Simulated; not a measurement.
# HfBiO4: from a guess to a relaxed structure, part 2 of 3

Where does this trial cell of HfBiO4 go when cell and atoms are let free?

DFT PBE, scalar-relativistic, plane waves, PAW.

### Step 3. Rough relaxation on the coarse mesh

Edit input.yaml of step 2 so:

```diff
@@ -25 +25,6 @@
   eigenvalues: true
+relax:
+  adjacent_minimum: "off"
+  f_tol: 0.04
+  max_steps: 70
+  cell: { stress_tol: 0.4 }
```

The run is started by

```
dft run input.yaml --threads 1 --pin off --max-ram 2560MiB --backend cpu --events-out ev --progress --plain --runs-dir out
```

Log:

```text
Warning: RAYON_NUM_THREADS=1 ignored (pool sized by the plan → 1); use --threads N
Engine: dft, x86_64-unknown-linux-gnu
Pseudopotentials: kind: paw
Pseudopotential: Hf, paw, valence charge 26, recommended cutoff 420 eV (normal), Hf.paw
Pseudopotential: Bi, paw, valence charge 15, recommended cutoff 420 eV (normal), Bi.paw
Pseudopotential: O, paw, valence charge 6, recommended cutoff 420 eV (normal), O.paw
Functional definition: PBE
  parameter kappa = 0.804
  parameter beta = 0.06672455060314922
  exchange = pbe_x(kappa = kappa, mu = beta*pi^2/3)
  correlation = pbe_c(beta = beta)
Crystal: 6 atoms, lattice volume = 80.841 Å³
Basis set: ecut = 420 eV, 1591 PW (Γ), exchange–correlation on 72×72×72 points (8 copies of the dense FFT grid, shifted against one another)
Bands: 39, of which v1, the nominal top of the filled ones, is band 33 counted from 1 (32 counted from 0)
Symmetry: 24 space group operations
Space group: F-43m (ITA 216), of the structure as read, at distance tolerance 4.3e-5 Å
k-points: 8 of 64 (time reversal used)
Non-local potential: Hf, projectors of the file, l = 0: 3, l = 1: 2, l = 2: 2, l = 3: 3
Non-local potential: Bi, projectors of the file, l = 0: 2, l = 1: 2, l = 2: 2, l = 3: 2
Non-local potential: O, projectors of the file, l = 0: 2, l = 1: 2, l = 2: 1
PAW form: soft (Blöchl's): semilocal exchange-correlation on the pseudo side does not see the compensation charge
PAW one-centre angular grid: Hf, 590 points (default); XC on 64 Gauss nodes
PAW one-centre angular grid: Bi, 590 points (default); XC on 64 Gauss nodes
PAW one-centre angular grid: O, 110 points (default); XC on 64 Gauss nodes
Initial density: superposition of atomic densities (neutral atoms: chi_scale 0, normalization atom), corrected by the library's trained network
Initial wavefunctions: pseudopotential atomic-orbital guess
Functional: x = pbe(κ = 0.804, μ = 0.2195149727645171), c = pbe(β = 0.06672455060314922)
SCF iter   1: F=—  HF=-30374.772063 eV  |F-HF|=—  |Δ(HF+E_count)|=         —  Δρ=2.20e-2  dr2=5.99e-1  ethr=1.77e-3  ⟨swp⟩=5.9  Hψ=1087  notcnv=0
preconditioner: auto → Kerker (q_TF=auto, 2.631 Å⁻¹)  [metal: Δε(μ)=0.057 eV  Ē_g=14.732 eV  σ=0.100 eV  W_gap=0.31  n_scr=26 (ndim 8)  ℏωp=32.8 eV  f_vac=0.000  D(μ)=11.33/eV (n_scr^D=168)]
SCF iter   2: F=—  HF=-30374.736218 eV  |F-HF|=—  |Δ(HF+E_count)|=   3.58e-2  Δρ=6.51e-3  dr2=8.79e-2  ethr=9.22e-4  ⟨swp⟩=1.0  Hψ=376  notcnv=0
SCF iter   3: F=—  HF=-30374.729499 eV  |F-HF|=—  |Δ(HF+E_count)|=   6.72e-3  Δρ=3.10e-3  dr2=1.08e-2  ethr=1.35e-4  ⟨swp⟩=1.0  Hψ=308  notcnv=0  defer=1
SCF iter   4: F=—  HF=-30374.728323 eV  |F-HF|=—  |Δ(HF+E_count)|=   1.18e-3  Δρ=5.13e-4  dr2=1.73e-4  ethr=1.66e-5  ⟨swp⟩=2.1  Hψ=518  notcnv=0  defer=1
SCF iter   5: F=—  HF=-30374.728294 eV  |F-HF|=—  |Δ(HF+E_count)|=   2.86e-5  Δρ=2.16e-4  dr2=3.58e-5  ethr=2.66e-7  ⟨swp⟩=2.1  Hψ=573  notcnv=0  defer=1
SCF iter   6: F=—  HF=-30374.728286 eV  |F-HF|=—  |Δ(HF+E_count)|=   8.32e-6  Δρ=7.98e-5  dr2=5.94e-6  ethr=5.51e-8  ⟨swp⟩=2.1  Hψ=469  notcnv=0  defer=1
SCF iter   7: F=—  HF=-30374.728284 eV  |F-HF|=—  |Δ(HF+E_count)|=   2.00e-6  Δρ=2.13e-5  dr2=5.13e-7  ethr=9.14e-9  ⟨swp⟩=2.2  Hψ=529  notcnv=0  defer=1
SCF iter   8: F=-30374.728284 eV  HF=-30374.728284 eV  |F-HF|=2.32e-8  |Δ(HF+E_count)|=   5.37e-8  Δρ=5.52e-6  dr2=4.45e-8  ethr=1.54e-10  ⟨swp⟩=6.5  Hψ=1224  notcnv=0
SCF 1 converged in 8 iterations: F = -30374.728284 eV  dr2 = 4.45e-8
relax step   1: F+E_penalty+E_count = -30374.72828392 eV  Δ(F+E_penalty+E_count) = +0.000e0 eV  max|allowed force component| = 2.789e-1 eV/Å  Δτ_max = 0.0000 Å  P = -10.509 GPa  Ω = 80.841 Å³  (8 SCF iters, dr2 threshold 1.00e-7 eV, accepted)
Crystal: 6 atoms, lattice volume = 69.585 Å³
Basis set: ecut = 420 eV, 1363 PW (Γ), exchange–correlation on 72×72×72 points (8 copies of the dense FFT grid, shifted against one another)
Initial density: handed on by an earlier stage of this run
Initial wavefunctions: those handed on with the density
SCF iter   1: F=—  HF=-30375.262525 eV  |F-HF|=—  |Δ(HF+E_count)|=         —  Δρ=4.61e-2  dr2=2.85e0  ethr=3.10e-3  ⟨swp⟩=7.0  Hψ=1133  notcnv=0
preconditioner: auto → Kerker (q_TF=auto, 2.697 Å⁻¹)  [metal: Δε(μ)=0.072 eV  Ē_g=15.269 eV  σ=0.100 eV  W_gap=0.39  n_scr=14 (ndim 8)  ℏωp=35.3 eV  f_vac=0.000  D(μ)=7.28/eV (n_scr^D=112)]
SCF iter   2: F=—  HF=-30375.047598 eV  |F-HF|=—  |Δ(HF+E_count)|=   2.15e-1  Δρ=1.81e-2  dr2=5.60e-1  ethr=3.10e-3  ⟨swp⟩=1.0  Hψ=376  notcnv=0
SCF iter   3: F=—  HF=-30374.979847 eV  |F-HF|=—  |Δ(HF+E_count)|=   6.78e-2  Δρ=6.51e-3  dr2=5.42e-2  ethr=8.61e-4  ⟨swp⟩=2.0  Hψ=346  notcnv=0  defer=6
SCF iter   4: F=—  HF=-30374.972357 eV  |F-HF|=—  |Δ(HF+E_count)|=   7.49e-3  Δρ=2.27e-3  dr2=2.12e-3  ethr=8.34e-5  ⟨swp⟩=2.0  Hψ=588  notcnv=0  defer=6
SCF iter   5: F=—  HF=-30374.970390 eV  |F-HF|=—  |Δ(HF+E_count)|=   1.97e-3  Δρ=9.30e-4  dr2=2.83e-4  ethr=3.27e-6  ⟨swp⟩=2.9  Hψ=550  notcnv=0  defer=6
SCF iter   6: F=—  HF=-30374.970570 eV  |F-HF|=—  |Δ(HF+E_count)|=   1.79e-4  Δρ=1.63e-4  dr2=1.35e-5  ethr=4.36e-7  ⟨swp⟩=2.0  Hψ=569  notcnv=0  defer=6
SCF iter   7: F=—  HF=-30374.970573 eV  |F-HF|=—  |Δ(HF+E_count)|=   3.55e-6  Δρ=5.05e-5  dr2=1.45e-6  ethr=2.08e-8  ⟨swp⟩=2.2  Hψ=534  notcnv=0  defer=6
SCF iter   8: F=-30374.970573 eV  HF=-30374.970573 eV  |F-HF|=1.14e-7  |Δ(HF+E_count)|=   4.74e-8  Δρ=1.49e-5  dr2=1.74e-7  ethr=9.23e-10  ⟨swp⟩=9.0  Hψ=1376  notcnv=0
SCF 2 converged in 8 iterations: F = -30374.970573 eV  dr2 = 1.74e-7
relax step   2: F+E_penalty+E_count = -30374.97057319 eV  Δ(F+E_penalty+E_count) = -2.423e-1 eV  max|allowed force component| = 3.774e-2 eV/Å  Δτ_max = 0.0413 Å  P = +8.745 GPa  Ω = 69.585 Å³  energy of the carried Pulay correction = +4.817e-2 eV  (8 SCF iters, dr2 threshold 6.00e-7 eV, accepted)
Crystal: 6 atoms, lattice volume = 74.252 Å³
Basis set: ecut = 420 eV, 1459 PW (Γ), exchange–correlation on 72×72×72 points (8 copies of the dense FFT grid, shifted against one another)
iter 1 solved again at ethr=7.41e-4 eV; its pass at ethr=3.10e-3 eV (dr2=4.82e-1 eV) is discarded
SCF iter   1: F=—  HF=-30375.110760 eV  |F-HF|=—  |Δ(HF+E_count)|=         —  Δρ=1.72e-2  dr2=4.78e-1  ethr=7.41e-4  ⟨swp⟩=1.0  Hψ=1437  notcnv=0
preconditioner: auto → Kerker (q_TF=auto, 2.668 Å⁻¹)  [metal: Δε(μ)=0.047 eV  Ē_g=14.999 eV  σ=0.100 eV  W_gap=0.25  n_scr=26 (ndim 8)  ℏωp=34.2 eV  f_vac=0.000  D(μ)=7.16/eV (n_scr^D=88)]
SCF iter   2: F=—  HF=-30375.070234 eV  |F-HF|=—  |Δ(HF+E_count)|=   4.05e-2  Δρ=7.81e-3  dr2=1.21e-1  ethr=7.35e-4  ⟨swp⟩=1.0  Hψ=312  notcnv=0
SCF iter   3: F=—  HF=-30375.053619 eV  |F-HF|=—  |Δ(HF+E_count)|=   1.66e-2  Δρ=1.98e-3  dr2=4.78e-3  ethr=1.86e-4  ⟨swp⟩=1.8  Hψ=326  notcnv=0
SCF iter   4: F=—  HF=-30375.053022 eV  |F-HF|=—  |Δ(HF+E_count)|=   5.97e-4  Δρ=1.03e-3  dr2=3.70e-4  ethr=7.35e-6  ⟨swp⟩=2.1  Hψ=573  notcnv=0
SCF iter   5: F=—  HF=-30375.052714 eV  |F-HF|=—  |Δ(HF+E_count)|=   3.08e-4  Δρ=3.57e-4  dr2=5.70e-5  ethr=5.70e-7  ⟨swp⟩=2.0  Hψ=506  notcnv=0
SCF iter   6: F=—  HF=-30375.052741 eV  |F-HF|=—  |Δ(HF+E_count)|=   2.73e-5  Δρ=7.27e-5  dr2=2.52e-6  ethr=8.78e-8  ⟨swp⟩=2.0  Hψ=570  notcnv=0
SCF iter   7: F=—  HF=-30375.052742 eV  |F-HF|=—  |Δ(HF+E_count)|=   7.41e-7  Δρ=2.46e-5  dr2=3.46e-7  ethr=9.23e-10  ⟨swp⟩=6.0  Hψ=1342  notcnv=0
SCF iter   8: F=-30375.052742 eV  HF=-30375.052742 eV  |F-HF|=2.78e-8  |Δ(HF+E_count)|=   3.30e-9  Δρ=8.24e-6  dr2=4.89e-8  ethr=5.33e-10  ⟨swp⟩=4.2  Hψ=1007  notcnv=0
SCF 3 converged in 8 iterations: F = -30375.052742 eV  dr2 = 4.89e-8
relax step   3: F+E_penalty+E_count = -30375.05274166 eV  Δ(F+E_penalty+E_count) = -8.217e-2 eV  max|allowed force component| = 6.093e-2 eV/Å  Δτ_max = 0.0064 Å  P = -1.071 GPa  Ω = 74.252 Å³  energy of the carried Pulay correction = +2.735e-2 eV  (8 SCF iters, dr2 threshold 6.00e-7 eV, accepted)
Crystal: 6 atoms, lattice volume = 73.726 Å³
iter 1 solved again at ethr=1.34e-5 eV; its pass at ethr=3.10e-3 eV (dr2=8.73e-3 eV) is discarded
SCF iter   1: F=—  HF=-30375.059221 eV  |F-HF|=—  |Δ(HF+E_count)|=         —  Δρ=2.48e-3  dr2=8.40e-3  ethr=1.34e-5  ⟨swp⟩=1.0  Hψ=1139  notcnv=0
preconditioner: auto → Kerker (q_TF=auto, 2.672 Å⁻¹)  [metal: Δε(μ)=0.066 eV  Ē_g=15.072 eV  σ=0.100 eV  W_gap=0.33  n_scr=26 (ndim 8)  ℏωp=34.3 eV  f_vac=0.000  D(μ)=7.91/eV (n_scr^D=112)]
SCF iter   2: F=—  HF=-30375.058570 eV  |F-HF|=—  |Δ(HF+E_count)|=   6.51e-4  Δρ=1.00e-3  dr2=1.82e-3  ethr=1.29e-5  ⟨swp⟩=1.0  Hψ=312  notcnv=0
SCF iter   3: F=—  HF=-30375.058338 eV  |F-HF|=—  |Δ(HF+E_count)|=   2.31e-4  Δρ=3.30e-4  dr2=1.26e-4  ethr=2.80e-6  ⟨swp⟩=1.2  Hψ=315  notcnv=0
SCF iter   4: F=—  HF=-30375.058339 eV  |F-HF|=—  |Δ(HF+E_count)|=   4.12e-7  Δρ=1.36e-4  dr2=9.48e-6  ethr=1.94e-7  ⟨swp⟩=2.0  Hψ=569  notcnv=0
SCF iter   5: F=—  HF=-30375.058330 eV  |F-HF|=—  |Δ(HF+E_count)|=   9.22e-6  Δρ=5.46e-5  dr2=1.83e-6  ethr=1.46e-8  ⟨swp⟩=2.0  Hψ=493  notcnv=0
SCF iter   6: F=-30375.058330 eV  HF=-30375.058330 eV  |F-HF|=7.52e-8  |Δ(HF+E_count)|=   1.37e-7  Δρ=9.21e-6  dr2=1.38e-7  ethr=9.23e-10  ⟨swp⟩=5.2  Hψ=1296  notcnv=0
SCF 4 converged in 6 iterations: F = -30375.058330 eV  dr2 = 1.38e-7
relax step   4: F+E_penalty+E_count = -30375.05832960 eV  Δ(F+E_penalty+E_count) = -5.588e-3 eV  max|allowed force component| = 1.849e-2 eV/Å  Δτ_max = 0.0053 Å  P = -0.078 GPa  Ω = 73.726 Å³  energy of the carried Pulay correction = +2.963e-2 eV  (6 SCF iters, dr2 threshold 6.00e-7 eV, accepted)
Basis set: ecut = 420 eV, 1459 PW (Γ), exchange–correlation on 64×64×64 points (8 copies of the dense FFT grid, shifted against one another)
Initial wavefunctions: pseudopotential atomic-orbital guess (no wavefunctions were taken with the density)
iter 1 solved again at ethr=8.39e-8 eV; its pass at ethr=3.10e-3 eV (dr2=5.45e-5 eV) is discarded
SCF iter   1: F=—  HF=-30375.040346 eV  |F-HF|=—  |Δ(HF+E_count)|=         —  Δρ=5.91e-4  dr2=4.49e-5  ethr=8.39e-8  ⟨swp⟩=3.9  Hψ=2003  notcnv=0
preconditioner: auto → Kerker (q_TF=auto, 2.672 Å⁻¹)  [metal: Δε(μ)=0.077 eV  Ē_g=15.071 eV  σ=0.100 eV  W_gap=0.37  n_scr=26 (ndim 8)  ℏωp=34.3 eV  f_vac=0.000  D(μ)=7.69/eV (n_scr^D=112)]
SCF iter   2: F=—  HF=-30375.040391 eV  |F-HF|=—  |Δ(HF+E_count)|=   4.53e-5  Δρ=2.93e-4  dr2=8.25e-6  ethr=6.91e-8  ⟨swp⟩=2.0  Hψ=459  notcnv=0
SCF iter   3: F=—  HF=-30375.040403 eV  |F-HF|=—  |Δ(HF+E_count)|=   1.22e-5  Δρ=6.36e-5  dr2=5.01e-7  ethr=1.27e-8  ⟨swp⟩=2.1  Hψ=546  notcnv=0
SCF iter   4: F=—  HF=-30375.040384 eV  |F-HF|=—  |Δ(HF+E_count)|=   1.93e-5  Δρ=2.25e-5  dr2=1.20e-7  ethr=7.70e-10  ⟨swp⟩=2.0  Hψ=575  notcnv=0
SCF iter   5: F=—  HF=-30375.040384 eV  |F-HF|=—  |Δ(HF+E_count)|=   7.91e-8  Δρ=6.19e-6  dr2=1.13e-8  ethr=1.84e-10  ⟨swp⟩=2.0  Hψ=524  notcnv=0
SCF iter   6: F=-30375.040384 eV  HF=-30375.040384 eV  |F-HF|=9.97e-10  |Δ(HF+E_count)|=   4.54e-9  Δρ=1.10e-6  dr2=1.61e-9  ethr=5.91e-12  ⟨swp⟩=5.0  Hψ=1173  notcnv=0
SCF 5 converged in 6 iterations: F = -30375.040384 eV  dr2 = 1.61e-9
relax step   5: F+E_penalty+E_count = -30375.04038374 eV  Δ(F+E_penalty+E_count) = +1.795e-2 eV  max|allowed force component| = 1.809e-2 eV/Å  Δτ_max = 0.0000 Å  P = -0.506 GPa  Ω = 73.726 Å³  stress off target by 5.06e-1 GPa  SCF on the basis re-selected at this cell (its energy is not comparable with the rows above)  (6 SCF iters)
basis re-selected at this cell: Δ(F+E_penalty+E_count) = +1.795e-2 eV, ΔP = -0.428 GPa vs the last step (what re-selecting the basis moved, of the pressure what is left beyond the Pulay correction that the steps carried, after the strain that the cell walked since its last selection, with what the two solves' SCF thresholds leave and, on support functions, any second-order correction that the steps lacked; it is no measure of the basis error at this ecutwfc). The dense FFT grid was sized anew with the basis: this SCF ran on 32×32×32 points, the steps before it on 36×36×36, so part of this shift can come from that change (see relax.cell in the input reference). This SCF's stress stands 5.06e-1 GPa from its target on what of the cell is left free (relax.cell.stress_tol is 4.00e-1 GPa) and its largest allowed force component is 1.81e-2 eV/Å (relax.f_tol is 4.00e-2 eV/Å): not within both, so this SCF does not close the relaxation
Crystal: 6 atoms, lattice volume = 73.466 Å³
iter 1 solved again at ethr=3.07e-6 eV; its pass at ethr=3.10e-3 eV (dr2=1.99e-3 eV) is discarded
SCF iter   1: F=—  HF=-30375.042297 eV  |F-HF|=—  |Δ(HF+E_count)|=         —  Δρ=1.16e-3  dr2=1.93e-3  ethr=3.07e-6  ⟨swp⟩=1.0  Hψ=1084  notcnv=0
preconditioner: auto → Kerker (q_TF=auto, 2.673 Å⁻¹)  [metal: Δε(μ)=0.071 eV  Ē_g=15.084 eV  σ=0.100 eV  W_gap=0.35  n_scr=26 (ndim 8)  ℏωp=34.4 eV  f_vac=0.000  D(μ)=7.66/eV (n_scr^D=112)]
SCF iter   2: F=—  HF=-30375.042148 eV  |F-HF|=—  |Δ(HF+E_count)|=   1.49e-4  Δρ=4.83e-4  dr2=4.30e-4  ethr=2.96e-6  ⟨swp⟩=1.0  Hψ=312  notcnv=0
SCF iter   3: F=—  HF=-30375.042100 eV  |F-HF|=—  |Δ(HF+E_count)|=   4.83e-5  Δρ=1.54e-4  dr2=2.76e-5  ethr=6.61e-7  ⟨swp⟩=1.2  Hψ=315  notcnv=0
SCF iter   4: F=—  HF=-30375.042096 eV  |F-HF|=—  |Δ(HF+E_count)|=   3.39e-6  Δρ=6.29e-5  dr2=1.82e-6  ethr=4.24e-8  ⟨swp⟩=2.0  Hψ=569  notcnv=0
iter 5 did not close the SCF: its close was put off for the readings that it lacked (scf_convergence_deferred on its scf_iter line)
SCF iter   5: F=-30375.042094 eV  HF=-30375.042094 eV  |F-HF|=4.36e-8  |Δ(HF+E_count)|=   1.68e-6  Δρ=2.43e-5  dr2=3.13e-7  ethr=2.80e-9  ⟨swp⟩=2.0  Hψ=493  notcnv=0
SCF iter   6: F=-30375.042094 eV  HF=-30375.042095 eV  |F-HF|=1.59e-8  |Δ(HF+E_count)|=   4.82e-8  Δρ=4.12e-6  dr2=2.31e-8  ethr=4.81e-10  ⟨swp⟩=2.8  Hψ=1189  notcnv=0
SCF 6 converged in 6 iterations: F = -30375.042094 eV  dr2 = 2.31e-8
relax step   6: F+E_penalty+E_count = -30375.04209449 eV  Δ(F+E_penalty+E_count) = -1.711e-3 eV  max|allowed force component| = 3.802e-5 eV/Å  Δτ_max = 0.0021 Å  P = +0.001 GPa  Ω = 73.466 Å³  energy of the carried Pulay correction = +1.171e-3 eV  (6 SCF iters, dr2 threshold 6.00e-7 eV, accepted)
iter 1 solved again at ethr=9.06e-8 eV; its pass at ethr=3.10e-3 eV (dr2=5.89e-5 eV) is discarded
SCF iter   1: F=—  HF=-30375.038770 eV  |F-HF|=—  |Δ(HF+E_count)|=         —  Δρ=9.23e-5  dr2=1.15e-6  ethr=9.06e-8  ⟨swp⟩=3.9  Hψ=1999  notcnv=0
preconditioner: auto → Kerker (q_TF=auto, 2.673 Å⁻¹)  [metal: Δε(μ)=0.077 eV  Ē_g=15.083 eV  σ=0.100 eV  W_gap=0.37  n_scr=26 (ndim 8)  ℏωp=34.4 eV  f_vac=0.000  D(μ)=7.55/eV (n_scr^D=112)]
SCF iter   2: F=—  HF=-30375.038776 eV  |F-HF|=—  |Δ(HF+E_count)|=   6.23e-6  Δρ=4.56e-5  dr2=2.07e-7  ethr=1.77e-9  ⟨swp⟩=2.0  Hψ=494  notcnv=0
SCF iter   3: F=—  HF=-30375.038776 eV  |F-HF|=—  |Δ(HF+E_count)|=   3.62e-7  Δρ=7.50e-6  dr2=1.09e-8  ethr=3.19e-10  ⟨swp⟩=2.0  Hψ=504  notcnv=0
SCF iter   4: F=—  HF=-30375.038776 eV  |F-HF|=—  |Δ(HF+E_count)|=   6.37e-9  Δρ=2.61e-6  dr2=2.38e-9  ethr=1.67e-11  ⟨swp⟩=2.0  Hψ=572  notcnv=0
iter 5 did not close the SCF: its close was put off for the readings that it lacked (scf_convergence_deferred on its scf_iter line)
SCF iter   5: F=-30375.038776 eV  HF=-30375.038776 eV  |F-HF|=3.17e-10  |Δ(HF+E_count)|=  3.13e-10  Δρ=9.81e-7  dr2=6.67e-10  ethr=3.66e-12  ⟨swp⟩=2.0  Hψ=491  notcnv=0
SCF iter   6: F=-30375.038776 eV  HF=-30375.038776 eV  |F-HF|=5.09e-11  |Δ(HF+E_count)|=  6.18e-11  Δρ=2.53e-7  dr2=9.21e-11  ethr=1.03e-12  ⟨swp⟩=2.1  Hψ=922  notcnv=0
SCF 7 converged in 6 iterations: F = -30375.038776 eV  dr2 = 9.21e-11
relax step   7: F+E_penalty+E_count = -30375.03877639 eV  Δ(F+E_penalty+E_count) = +3.318e-3 eV  max|allowed force component| = 1.274e-4 eV/Å  Δτ_max = 0.0000 Å  P = -0.028 GPa  Ω = 73.466 Å³  stress off target by 2.81e-2 GPa  SCF on the basis re-selected at this cell (its energy is not comparable with the rows above)  (6 SCF iters)
basis re-selected at this cell: Δ(F+E_penalty+E_count) = +3.318e-3 eV, ΔP = -0.029 GPa vs the last step (what re-selecting the basis moved, of the pressure what is left beyond the Pulay correction that the steps carried, after the strain that the cell walked since its last selection, with what the two solves' SCF thresholds leave and, on support functions, any second-order correction that the steps lacked; it is no measure of the basis error at this ecutwfc). This SCF's stress stands 2.81e-2 GPa from its target on what of the cell is left free (relax.cell.stress_tol is 4.00e-1 GPa) and its largest allowed force component is 1.27e-4 eV/Å (relax.f_tol is 4.00e-2 eV/Å): within both
SCF converged after 6 iterations
Free energy (F): -30375.038776 eV
Harris-Foulkes:  -30375.038776 eV  (|F-HF|=5.09e-11)
Internal energy: -30375.001041 eV  (E = F + TS)
E sigma→0 (E₀):  -30375.019909 eV
Entropy (-TS):   -0.037735 eV (-6.289 meV/atom)
Fermi energy:    14.118910 eV
--- Per-component energies (eV) ---
  E_band       = -55.262523
  E_kinetic    = 1403.003499
  E_local      = -7650.915632  (includes V_loc(G=0)·N_el)
  E_nonlocal   = -489.839635
  E_hartree    = 3226.686159
  E_xc         = -740.290789
  E_vxc        = -779.021485  (∫ρ·V_xc dr)
  E_paw        = -18213.975699  (= ΣΔE_a)
  E_vpaw       = 1008.130047  (= ΣTr[D̂ρ^β])
  E_aug_tail   = 0.008454  (compensation charges beyond the density's cutoff)
  E_ewald      = -7909.677398
  E_smearing   = -0.037735  (= −TS)
  E_closure    = -0.000000  (closes the sum)
  Σ components = -30375.038776   (vs F -30375.038776, Δ=0.00e0)
--- Forces (eV/Å), atoms counted from 1 ---
  atom   1  Hf    -0.00000000     0.00000000     0.00000000
  atom   2  Bi     0.00000000    -0.00000000    -0.00000000
  atom   3  O      0.00012738    -0.00012738     0.00012738
  atom   4  O      0.00012738     0.00012738    -0.00012738
  atom   5  O     -0.00012738    -0.00012738    -0.00012738
  atom   6  O     -0.00012738     0.00012738     0.00012738
  max |Σ_I F_I| component: 9.48e-17 eV/Å
--- Stress (GPa, compression-positive) ---
       -0.028126       0.000000       0.000000
        0.000000      -0.028126      -0.000000
        0.000000      -0.000000      -0.028126
  P = ⅓ Tr σ = -0.0281 GPa (-0.281 kbar)
--- Band table (eV; the first three rows and the last of 8) ---
  k-point 0: bands = ["-49.4311", "-18.0124", "-18.0124", "-18.0124", "-9.1561", "-9.1561", "-9.1561", "-9.1179", "-9.1179", "-5.4961", "-2.4704", "-2.4704", "-2.4704", "0.5716", "0.5975", "0.5975", "0.5975", "0.5986", "0.5986", "0.5986", "3.6887", "8.2195", "8.2737", "8.2737", "8.2737", "9.5487", "9.5487", "13.4877", "13.4877", "13.4877", "13.6115", "13.6115", "13.6115", "14.8338", "14.8338", "14.8338", "17.4534", "17.4534", "19.0039"]
  k-point 1: bands = ["-49.4310", "-18.0193", "-18.0127", "-18.0127", "-9.1684", "-9.1572", "-9.1572", "-9.1190", "-9.1190", "-5.1641", "-2.8888", "-2.4820", "-2.4820", "0.5769", "0.5932", "0.5932", "0.5969", "0.5987", "0.6006", "0.6006", "3.2802", "8.4307", "8.4307", "8.5334", "9.6753", "9.8588", "9.8588", "12.5533", "12.5533", "12.7217", "13.5071", "13.8158", "14.1205", "14.1205", "14.7207", "14.7207", "17.1817", "17.1817", "18.0522"]
  k-point 2: bands = ["-49.4309", "-18.0261", "-18.0129", "-18.0129", "-9.1824", "-9.1560", "-9.1560", "-9.1222", "-9.1222", "-4.6421", "-3.4914", "-2.4944", "-2.4944", "0.5785", "0.5919", "0.5919", "0.5989", "0.5991", "0.5991", "0.5995", "3.0440", "8.6824", "8.6843", "8.6843", "10.3140", "10.3140", "10.7598", "11.5351", "11.5351", "12.2597", "13.5257", "14.1852", "14.4417", "14.4417", "14.8104", "14.8104", "16.6140", "16.7543", "16.7543"]
  k-point 7: bands = ["-49.4309", "-18.0214", "-18.0200", "-18.0151", "-9.1763", "-9.1706", "-9.1602", "-9.1300", "-9.1173", "-4.1357", "-3.8073", "-2.6116", "-2.5933", "0.5839", "0.5923", "0.5924", "0.5961", "0.5994", "0.6010", "0.6041", "2.7732", "8.0387", "9.0417", "9.7266", "10.8049", "10.8149", "11.0080", "11.2642", "11.6281", "12.3066", "12.6816", "13.4669", "13.9269", "14.0437", "15.0334", "16.0726", "16.2896", "16.9824", "17.2797"]
--- Relaxed structure (5 steps of the walk, 5 accepted, 2 SCFs on fresh bases) ---
  F+E_penalty+E_count = -30375.03877639 eV   max|allowed force component| = 1.274e-4 eV/Å   (the final SCF, on the basis selected at the relaxed cell)
  cell:  # Å, volume = 73.4657 Å³
    - [-3.134706781258534e-33, 3.3241826645447548, 3.3241826645447548]
    - [3.3241826645447548, -3.0704878151786033e-33, 3.3241826645447548]
    - [3.3241826645447548, 3.3241826645447548, -1.234406484385846e-32]
  atoms:
    - { symbol: Hf, position: [0.25, 0.25, 0.25] }
    - { symbol: Bi, position: [1.9979899873541067e-18, 1.5346409273300596e-18, 1.89268338280319e-18] }
    - { symbol: O, position: [0.6215754732647045, 0.1352735802058862, 0.6215754732647045] }
    - { symbol: O, position: [0.6215754732647045, 0.6215754732647045, 0.1352735802058862] }
    - { symbol: O, position: [0.6215754732647045, 0.6215754732647045, 0.6215754732647045] }
    - { symbol: O, position: [0.1352735802058862, 0.6215754732647045, 0.6215754732647045] }
```

It took 37 s on 1 thread of Intel Xeon at 2.50GHz (Skylake/Cascade Lake), shared host; peak memory 0.39 GiB.

The steps of the relaxation:

| step | E - E(step 1) (eV/cell) | largest force component (eV/Å) | pressure (GPa) | volume (Å³) |
| --- | --- | --- | --- | --- |
| 1 | 0.0000 | 0.2789 | -10.51 | 80.84 |
| 2 | -0.2423 | 0.0377 | 8.74 | 69.59 |
| 3 | -0.3245 | 0.0609 | -1.07 | 74.25 |
| 4 | -0.3300 | 0.0185 | -0.08 | 73.73 |
| 5 | -0.3121 | 0.0181 | -0.51 | 73.73 |
| 6 | -0.3138 | 0.0000 | 0.00 | 73.47 |
| 7 | -0.3105 | 0.0001 | -0.03 | 73.47 |

Step 1 is the start. Steps 5, 7 each repeat the geometry before them on a plane-wave basis chosen anew, so the energy can jump there without any move.

Lengths and angles in the start's conventional setting:

|  | before | after | change |
| --- | --- | --- | --- |
| a (Å) | 6.864 | 6.648 | -3.1 % |
| b (Å) | 6.864 | 6.648 | -3.1 % |
| c (Å) | 6.864 | 6.648 | -3.1 % |
| volume (Å³/atom) | 13.47 | 12.24 | -9.1 % |
| shortest distance (Å) | 2.424 | 2.286 | -5.7 % |
| space group (0.01 Å) | F-43m | F-43m | same |

Forces and stress were held to the start's 24 operations: a distortion of lower symmetry was not tested.

(Part 2 of 3 ends here.)
